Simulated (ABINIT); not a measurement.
# HfTeSe (P1) in ABINIT: single point with PBEsol

Aim: the single point of HfTeSe with PBEsol.

All numbers are computed with ABINIT 10.8.3 (patched build); they aren't measurements. Logs are shortened: lines on timing, memory, paths and dates and some standing lists are left out, and cuts for length are marked. The log counts tension as positive stress, the text compression.

### 1 The structure

The typed cell holds 3 atoms: a = 3.584 Å, b = 3.828 Å, c = 7.232 Å, α = 85.58°, β = 91.54°, γ = 117.40°.

The cell comes from a database or a generator and needn't be the stable form of this composition.

### 2 Single point, PBEsol

Input file run.abi:

```
# Pseudopotentials
pp_dirpath "./"
pseudos "Hf.GGA_PBE-dft.xml, Te.GGA_PBE-dft.xml, Se.GGA_PBE-dft.xml"

# Structure
acell 3*1.0
rprim
     6.7725086912     0.0335755766    -0.0986026966
    -3.3571770352     6.4014334522     0.2894249919
    -0.1718580433     0.4832649720    13.6568142790
ntypat 3
znucl 72 52 34
natom 3
typat 1 2 3
xred
     0.9988356300     0.0042133800     0.9815610600
     0.6678629900     0.3314744000     0.2480685000
     0.3333013800     0.6643122200     0.7703704300
chkprim 0
chksymtnons 0
tolsym 1.0e-6

# Plane-wave basis
ecut 326.536635 eV
pawecutdg 24.0
pawxcdev 0
pawovlp 30

# k points
kptopt 1
ngkpt 6 6 3
nshiftk 1
shiftk 0.0 0.0 0.0

# Exchange and correlation
ixc -116133

# Bands and occupations
nband 35
occopt 3
tsmear 0.05 eV

# SCF cycle
nstep 100
tolvrs 1.0e-9

# Output
iomode 3
prtwf 0
prtden 0
prteig 0
prtebands 0
prtvol 2
```

Potentials or basis: unnamed-code PAW PBE default generated set, frozen core.

Launch:

```sh
> abinit run.abi > log 2>&1
```

run.abo:

```text
[... set-up lines left out ...]
 ETOT  1  -535.45921047471    -5.355E+02 5.248E+01 1.684E+01
 ETOT  2  -539.97892255973    -4.520E+00 2.393E-01 1.200E+01
 ETOT  3  -539.90346207411     7.546E-02 7.319E-02 3.296E+00
 ETOT  4  -539.89835849939     5.104E-03 2.152E-02 1.616E+00
 ETOT  5  -539.88744504627     1.091E-02 1.200E-02 4.174E-02
 ETOT  6  -539.88749095371    -4.591E-05 6.930E-03 1.046E-02
 ETOT  7  -539.88763339489    -1.424E-04 3.558E-03 2.831E-03
 ETOT  8  -539.88764185911    -8.464E-06 4.543E-03 3.399E-04
 ETOT  9  -539.88764837033    -6.511E-06 5.649E-03 1.110E-04
 ETOT 10  -539.88765196848    -3.598E-06 7.172E-03 3.239E-05
 ETOT 11  -539.88765228209    -3.136E-07 3.980E-03 3.287E-06
 ETOT 12  -539.88765234590    -6.381E-08 2.729E-03 4.636E-06
 ETOT 13  -539.88765234894    -3.040E-09 1.109E-03 1.257E-07
 ETOT 14  -539.88765235845    -9.503E-09 9.535E-04 3.474E-08
 ETOT 15  -539.88765236099    -2.544E-09 5.036E-04 4.805E-09
 ETOT 16  -539.88765236147    -4.814E-10 9.509E-04 2.534E-09
 ETOT 17  -539.88765236159    -1.215E-10 4.601E-04 2.853E-09
 ETOT 18  -539.88765236157     2.751E-11 8.027E-04 1.024E-10

 At SCF step   18       nres2   =  1.02E-10 < tolvrs=  1.00E-09 =>converged.

 Cartesian components of stress tensor (hartree/bohr^3)
  sigma(1 1)= -1.80428846E-05  sigma(3 2)=  7.70759807E-05
  sigma(2 2)=  1.02454320E-04  sigma(3 1)= -3.51128697E-05
  sigma(3 3)=  9.04309099E-05  sigma(2 1)= -6.23523647E-06

--- !ResultsGS
iteration_state: {dtset: 1, }
comment   : Summary of ground state results
lattice_vectors:
- [  6.7725087,   0.0335756,  -0.0986027, ]
- [ -3.3571770,   6.4014335,   0.2894250, ]
- [ -0.1718580,   0.4832650,  13.6568143, ]
lattice_lengths: [   6.77331,    7.23414,   13.66644, ]
lattice_angles: [ 85.578,  91.544, 117.401, ] # degrees, (23, 13, 12)
lattice_volume:   5.9271625E+02
convergence: {deltae:  2.751E-11, res2:  1.024E-10, residm:  8.027E-04, diffor: null, }
etotal    :  -5.39887652E+02
entropy   :   0.00000000E+00
fermie    :   7.23578062E-02
cartesian_stress_tensor: # hartree/bohr^3
- [ -1.80428846E-05,  -6.23523647E-06,  -3.51128697E-05, ]
- [ -6.23523647E-06,   1.02454320E-04,   7.70759807E-05, ]
- [ -3.51128697E-05,   7.70759807E-05,   9.04309099E-05, ]
pressure_GPa:  -1.7147E+00
xred      :
- [  9.9884E-01,   4.2134E-03,   9.8156E-01, Hf]
- [  6.6786E-01,   3.3147E-01,   2.4807E-01, Te]
- [  3.3330E-01,   6.6431E-01,   7.7037E-01, Se]
cartesian_forces: # hartree/bohr
- [  1.73248096E-03,  -2.56510294E-03,   3.10420607E-04, ]
- [  2.40705904E-03,  -5.68347973E-03,  -3.00274905E-03, ]
- [ -4.13954001E-03,   8.24858267E-03,   2.69232844E-03, ]
force_length_stats: {min:   3.11088482E-03, max:   9.61371624E-03, mean:   6.52948223E-03, }
...

 Integrated electronic density in atomic spheres:
 ------------------------------------------------
 Atom  Sphere_radius  Integrated_density
[... 388 lines left out ...]
  -1.26323   -1.26285   -1.26228   -1.08212   -1.08040   -1.07922   -0.42252   -0.39816
  -0.39773   -0.39729   -0.39724   -0.39685   -0.39639   -0.39534   -0.34758   -0.10943
  -0.04827   -0.02433    0.01563    0.03760    0.05191    0.10413    0.12396    0.13971
[... 640 lines left out ...]
   2.00000    2.00000    2.00000    2.00000    2.00000    2.00000    2.00000    2.00000
   2.00000    2.00000    2.00000    2.00000    2.00000    0.00000    0.00000    0.00000
   0.00000    0.00000    0.00000
 kpt#  56, nband= 35, wtk=  0.01852, kpt= -0.1667 -0.1667  0.3333 (reduced coord)
  -2.23349   -1.67541   -1.67519   -1.67507   -1.67495   -1.67476   -1.26437   -1.26433
  -1.26323   -1.26288   -1.26220   -1.08293   -1.08066   -1.07959   -0.41326   -0.39807
  -0.39778   -0.39738   -0.39727   -0.39661   -0.39640   -0.39383   -0.33839   -0.08659
  -0.06752   -0.04103   -0.02131    0.00960    0.02112    0.10454    0.13774    0.17151
   0.20380    0.22495    0.28941
      occupation numbers for kpt#  56
   2.00000    2.00000    2.00000    2.00000    2.00000    2.00000    2.00000    2.00000
   2.00000    2.00000    2.00000    2.00000    2.00000    2.00000    2.00000    2.00000
   2.00000    2.00000    2.00000    2.00000    2.00000    2.00000    2.00000    2.00000
   2.00000    2.00000    2.00000    2.00000    2.00000    0.00000    0.00000    0.00000
   0.00000    0.00000    0.00000
 Total charge density [el/Bohr^3]
)     Maximum=    6.5808E+00  at reduced coord.    0.3333    0.6563    0.7656
)Next maximum=    6.3128E+00  at reduced coord.    0.3333    0.6563    0.7813
)     Minimum=    1.0531E-03  at reduced coord.    0.0000    0.0000    0.5156
)Next minimum=    1.0540E-03  at reduced coord.    0.0000    0.9688    0.5156
   Integrated=    5.8000E+01

--- !EnergyTerms
iteration_state     : {dtset: 1, }
comment             : Components of total free energy in Hartree
kinetic             :  2.65263797887034E+01
hartree             :  2.24290314415014E+02
xc                  : -1.92631008388691E+01
Ewald energy        : -2.36254512233456E+02
psp_core            :  1.75197995180549E+01
local_psp           : -4.72855637219618E+02
PAW spherical_terms : -7.98505018672825E+01
internal            : -5.39887258437454E+02
'-kT*entropy'       : -3.91840218033126E-04
total_energy        : -5.39887650277672E+02
total_energy_eV     : -1.46910913811408E+04
...

--- !EnergyTermsDC
iteration_state     : {dtset: 1, }
comment             : '"Double-counting" decomposition of free energy'
band_energy         : -4.77865810464339E+01
Ewald energy        : -2.36254512233456E+02
psp_core            :  1.75197995180549E+01
xc_dc               : -2.26357406152117E+02
PAW spherical_terms : -4.70085606073959E+01
internal            : -5.39887260521348E+02
'-kT*entropy'       : -3.91840218033126E-04
total_energy_dc     : -5.39887652361566E+02
total_energy_dc_eV  : -1.46910914378465E+04
...

--- !EnergyTermsWithPAWCore
iteration_state     : {dtset: 1, }
comment             : 'Components of total free energy, including PAW core contributions'
Total energy        : -2.28043953114592E+04
Total energy DC     : -2.28043953135431E+04
Total energy (eV)   : -6.20539208926156E+05
Total energy DC (eV): -6.20539208982861E+05
...

 Cartesian components of stress tensor (hartree/bohr^3)
  sigma(1 1)= -1.80428846E-05  sigma(3 2)=  7.70759807E-05
  sigma(2 2)=  1.02454320E-04  sigma(3 1)= -3.51128697E-05
  sigma(3 3)=  9.04309099E-05  sigma(2 1)= -6.23523647E-06

-Cartesian components of stress tensor (GPa)         [Pressure= -1.7147E+00 GPa]
- sigma(1 1)= -5.30839991E-01  sigma(3 2)=  2.26765364E+00
- sigma(2 2)=  3.01431016E+00  sigma(3 1)= -1.03305629E+00
- sigma(3 3)=  2.66056922E+00  sigma(2 1)= -1.83446991E-01

== END DATASET(S) ==============================================================
================================================================================

 -outvars: echo values of variables after computation  --------
            acell      1.0000000000E+00  1.0000000000E+00  1.0000000000E+00 Bohr
           etotal     -5.3988765236E+02
            fcart      1.7324809624E-03 -2.5651029430E-03  3.1042060692E-04
                       2.4070590440E-03 -5.6834797287E-03 -3.0027490462E-03
                      -4.1395400064E-03  8.2485826717E-03  2.6923284392E-03
            rprim      6.7725086912E+00  3.3575576600E-02 -9.8602696600E-02
                      -3.3571770352E+00  6.4014334522E+00  2.8942499190E-01
                      -1.7185804330E-01  4.8326497200E-01  1.3656814279E+01
           strten     -1.8042884562E-05  1.0245431994E-04  9.0430909864E-05
                       7.7075980668E-05 -3.5112869724E-05 -6.2352364747E-06
           xangst      3.4829326162E+00  2.8303690399E-01  7.0421467367E+00
                       1.7820873870E+00  1.1981725729E+00  1.8086797181E+00
                      -5.5733785769E-02  2.4532836979E+00  5.6517237531E+00
             xred      9.9883563000E-01  4.2133800000E-03  9.8156106000E-01
                       6.6786299000E-01  3.3147440000E-01  2.4806850000E-01
                       3.3330138000E-01  6.6431222000E-01  7.7037043000E-01
 Calculation completed.
```

Wall time 4.2 min (1 thread of Arm Neoverse V1, shared host); peak memory 0.31 GiB.

What came out:

| Property | Result |
| --- | --- |
| Free energy | -14691.0914 eV |
| Largest force | 0.494 eV/Å |
| Band gap on the k mesh | none (metal or under the smearing width) |

Forces in eV/Å, atoms in the order of the input:
```
Hf   0.089 -0.132  0.016
Te   0.124 -0.292 -0.154
Se  -0.213  0.424  0.138
```

Levels at points of the mesh, in eV from the Fermi level:
```tsv
k point	band 26	band 27	band 28	band 29	band 30	band 31	band 32	band 33
(0.00, 0.00, 0.00)	-2.15	-1.21	0.09	0.53	0.90	0.98	1.51	3.51
(0.50, 0.00, 0.00)	-3.21	-2.80	-2.24	-1.21	0.01	2.46	3.34	3.82
(0.00, 0.50, 0.00)	-3.13	-2.65	-2.09	-0.35	-0.14	2.73	2.90	3.67
(0.50, 0.50, 0.00)	-3.24	-2.99	-2.12	-1.33	0.10	2.61	3.20	3.82
```

Caveat: the cutoff is too short for stress, so the log's stress isn't used; the PAW data sets were made with another functional, which shifts forces and pressure a little; the atomic spheres overlap. The run has no spin-orbit coupling, so splittings on Hf, Te are missing.
